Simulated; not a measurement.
# N2 on ZnSe (110), part 4 of 4

The task, for ZnSe: prepare the clean (110) slab, then find where and how strongly N2 adsorbs.

DFT PBEsol, scalar-relativistic, plane waves, PAW.

## (6) A further run, with the input changed

input.yaml reads:

```yaml
crystal:
  lattice:
    - [3.9832742437, 0.0, 0.0]
    - [0.0, 5.633200458, 0.0]
    - [0.0, 0.0, 26.0749113655]
  atoms:
    - { symbol: Zn, position: [0.5, 0.5, 0.3259838502] }
    - { symbol: Se, position: [0.0, 0.25, 0.3259838502] }
    - { symbol: Zn, position: [0.0, 0.0, 0.4023652075] }
    - { symbol: Se, position: [0.5, 0.75, 0.4023652075] }
    - { symbol: Zn, position: [0.5, 0.5029444321, 0.4820311613] }
    - { symbol: Se, position: [0.0, 0.2541829965, 0.4786930365] }
    - { symbol: Zn, position: [0.0, -0.0700317811, 0.5369361228] }
    - { symbol: Se, position: [0.5, 0.7298090111, 0.5609484598] }
    - { symbol: "N", position: [0.5, 0.2630768819, 0.6753053999] }
    - { symbol: "N", position: [0.5, 0.3665826468, 0.7110870045] }
basis:
  ecutwfc: 420
kpoints:
  mp_grid: { grid: [7, 5, 1] }
hamiltonian:
  xc: pbesol
scf:
  occupations: { method: gaussian, width: 0.05 }
  max_iter: 2
output:
  forces: true
  eigenvalues: true
efield:
  axis: 3
  dipole_correction: true
  ramp_width: 0.04
```

On the command line:

```bash
$ dft run input.yaml --threads 4 --pin off --max-ram 10240MiB --backend cpu --events-out ev --progress --plain --runs-dir out
```

Log:

```text
Warning: RAYON_NUM_THREADS=4 ignored (pool sized by the plan → 4); use --threads N
Engine: dft, x86_64-unknown-linux-gnu
Pseudopotentials: kind: paw
Pseudopotential: Zn, paw, valence charge 12, recommended cutoff 420 eV (normal), Zn.paw
Pseudopotential: Se, paw, valence charge 16, recommended cutoff 420 eV (normal), Se.paw
Pseudopotential: N, paw, valence charge 5, recommended cutoff 420 eV (normal), N.paw
Functional definition: PBEsol
  exchange = pbesol_x
  correlation = pbesol_c
Crystal: 10 atoms, lattice volume = 585.084 Å³
Basis set: ecut = 420 eV, 11489 PW (Γ), exchange–correlation on 54×80×360 points (8 copies of the dense FFT grid, shifted against one another)
Bands: 74, of which v1, the nominal top of the filled ones, is band 61 counted from 1 (60 counted from 0)
Symmetry: 2 space group operations
Space group: Pm (ITA 6), of the structure as read, at distance tolerance 8.4e-5 Å
k-points: 12 of 35 (time reversal used)
Non-local potential: Zn, projectors of the file, l = 0: 2, l = 1: 2, l = 2: 3, l = 3: 1
Non-local potential: Se, projectors of the file, l = 0: 2, l = 1: 2, l = 2: 3, l = 3: 1
Non-local potential: N, projectors of the file, l = 0: 2, l = 1: 2, l = 2: 1
PAW form: soft (Blöchl's): semilocal exchange-correlation on the pseudo side does not see the compensation charge
PAW frozen core: Zn, regenerated for the run's functional, and the local potential with it (the file was generated under x = pbe(κ = 0.804, μ = 0.2195149727645171), c = pbe(β = 0.06672455060314922))
PAW frozen core: Se, regenerated for the run's functional, and the local potential with it (the file was generated under x = pbe(κ = 0.804, μ = 0.2195149727645171), c = pbe(β = 0.06672455060314922))
PAW frozen core: N, regenerated for the run's functional, and the local potential with it (the file was generated under x = pbe(κ = 0.804, μ = 0.2195149727645171), c = pbe(β = 0.06672455060314922))
PAW one-centre angular grid: Zn, 590 points (default); XC on 64 Gauss nodes
PAW one-centre angular grid: Se, 590 points (default); XC on 64 Gauss nodes
PAW one-centre angular grid: N, 110 points (default); XC on 64 Gauss nodes
Initial density: superposition of atomic densities (neutral atoms: chi_scale 0, normalization atom), corrected by the library's trained network
Initial wavefunctions: pseudopotential atomic-orbital guess
Functional: x = pbesol(κ = 0.804, μ = 0.12345679012345678), c = pbesol(β = 0.046)
SCF iter   1: F=—  HF=-35581.109641 eV  |F-HF|=—  |Δ(HF+E_count)|=         —  Δρ=3.14e-3  dr2=6.76e-2  ethr=1.77e-3  p=-0.102 e·Å  D=-3.17e-2 V/Å  ΔV_dip=0.83 eV  dr2_dipole=1.44e-3  V_vac-E_F(+/−)=5.31/4.48 eV  ⟨swp⟩=14.0  Hψ=9704  notcnv=0
efield: sawtooth ramp at fractional position 0.9985 (placed from the atoms, in the widest stretch of the axis that holds none; the zero of the levels goes with the place), width 0.0400; the density the first Hamiltonian is built on has a dipole p = -0.102 e·Å; the dipole correction subtracts the counter field D = -3.17e-2 V/Å, which shifts the + side's vacuum level by +0.83 eV against the − side's; the planar-averaged density in the ramp window peaks in size at 1.6e-5 e/Å³
preconditioner: auto → Resta (q_TF=auto, 2.101 Å⁻¹)  ε∞=2.7  [insulator: Δε(μ)=1.377 eV  Ē_g=10.702 eV  σ=0.050 eV  W_gap=1.00  n_scr=96 (ndim 8)  ℏωp=13.9 eV  f_vac=0.613  D(μ)=0.00/eV (n_scr^D=0)  ε∞_Penn≈2.7  vacuum switching on, ρ_ref=8.3e-3 e/Å³]
SCF iter   2: F=—  HF=-35581.095637 eV  |F-HF|=—  |Δ(HF+E_count)|=   1.40e-2  Δρ=1.08e-3  dr2=1.07e-2  ethr=5.54e-5  p=-0.072 e·Å  D=-2.24e-2 V/Å  ΔV_dip=0.58 eV  dr2_dipole=1.23e-4  V_vac-E_F(+/−)=5.13/4.55 eV  ⟨swp⟩=10.8  Hψ=6300  notcnv=0
Error: did not converge after 2 iterations: dr2 = 1.07e-2 (threshold 1.00e-7), under the density mixer `msr1`, which `scf.mixing.algorithm: auto` chose by the deck's other keys (type `scf.mixing.algorithm: msr1` to keep it); raise `scf.max_iter`, which need not help a stalled SCF, or adjust the mixing (`scf.mixing`) or, under a smearing, its width (`scf.occupations.width`, in either direction: another width is another result); this SCF holds its density and magnetisation to the symmetry operations that it keeps, and cannot end on a state that breaks one of them: if the state sought breaks one, re-run with `crystal.symmetry.detect: false`, without `crystal.symmetry.time_reversal: true`, on a non-collinear deck whose state breaks time reversal, with `crystal.symmetry.time_reversal: false` beside it (there exact exchange or a DFT+U term alone can polarise the run; a magnetic state wants starting moments), where the deck allows it (that run may end on another state, and need not converge either); this run sums exchange and correlation on more points than the dense box has (`basis.xc_grid`), where a deck that converges on the dense box may not converge: try another level (where the key is left out runs that use forces, runs that use the stress, dielectric runs by a finite field, finite-displacement phonons, runs of phonons.displacement_patterns under a GGA or a meta-GGA, phonons by method: dfpt, dielectric runs by the response, runs on support functions, runs on PAW files under a meta-GGA or a hybrid on one, runs at kind: all_electron or under a hybrid on a GGA, runs under a text's formulas of a gradient, and runs on PAW files that evaluate rPW86 or Becke's exchange or LYP's correlation can take a finer level, which can go by the root key accuracy; a number is taken as typed), or, where it is served, `1`, the dense box, on which forces and the stress change with where the atoms sit on the grid; a lower level also moves a field's Born charges, by the response (dielectric, § Limitations, in the input reference) or by a finite field; under a meta-GGA, try another mixer (`scf.mixing.algorithm: anderson` or `broyden`); mind that the stability of the state on which such a run converges can go unchecked at the default of `scf.lower_state_search`; see `basis.xc_grid`, Limitations — the other mixer that `auto` picks from is left to try (`scf.mixing.algorithm: broyden`); it can need more iterations, either can converge an SCF that the other leaves open, and the two can end on different states; the input reference at `scf.mixing.algorithm` says more, and from which start to try it
```

Wall time 7.1 s (4 threads of Intel Xeon Platinum 8488C (Sapphire Rapids), shared host); peak memory 1.3 GiB.

Residual by cycle in both runs. The quantity is the density residual dr2, in eV.

```
cycle  this run  step 5
    1    0.0676   0.561
    2    0.0107   0.186
    3         -  0.0779
    4         -  3.5e-4
    5         -  1.7e-4
    6         -  5.7e-6
    7         -  7.5e-7
    8         -  2.8e-7
    9         -  2.1e-8
```

## (7) Why it ended so

After 2 cycles the loop was ended unconverged. The density residual dr2 fell from 0.0676 to 0.0107 eV (threshold 1.0e-7) and was still falling. Nothing that it prints is a result.

In the input, scf.max_iter is 2. The limit on iterations ended the loop before it was done.

Fix: delete scf.max_iter (the default then holds).

## (8) N2: energies by site

The adsorption energy counts from the clean slab and the free N2 (-756.944 eV, from a separate run in a box, with its spin free); negative means bound. Places are fractions of a and b; there is one adsorbate per 22.4 Å². Heights count from the highest slab atom, and bonded means within 1.25 times the sum of covalent radii.

```csv
start,ends at,E_ads (eV),height (Å),shortest contact (Å),"Δφ, top (eV)",Δ dipole (e·Å),in one piece
"top (Se) at (0.50, 0.73)","(0.50, 0.85), 0 bonded",-0.01,3.86,N–Se 3.92,n/a,-0.003,yes
"hollow (nearest Zn) at (0.50, 0.20)","(0.50, 0.26), 0 bonded",-0.01,2.98,N–Se 3.98,n/a,-0.002,yes
```

## (9) Summary of results

What follows sums up all 4 parts.

| quantity | value |
| --- | --- |
| clean slab: gap on the mesh | 1.40 eV |
| clean slab: ionisation potential | 5.60 eV (top face), 5.25 eV (bottom face) |
| clean slab: electron affinity | 4.20 eV (top face), 3.85 eV (bottom face) |
| clean slab: dipole along +c | -0.043 e·Å per cell |
| N2: lowest end | E_ads -0.01 eV, from the hollow (nearest Zn) start, 0 bonded, 2.98 Å high |

What this shows: N2 does not bind at this level of theory; the functional lacks dispersion, which is what holds weakly bound species. A start on a symmetric site keeps its symmetry, so an end may be a saddle point and not a minimum.
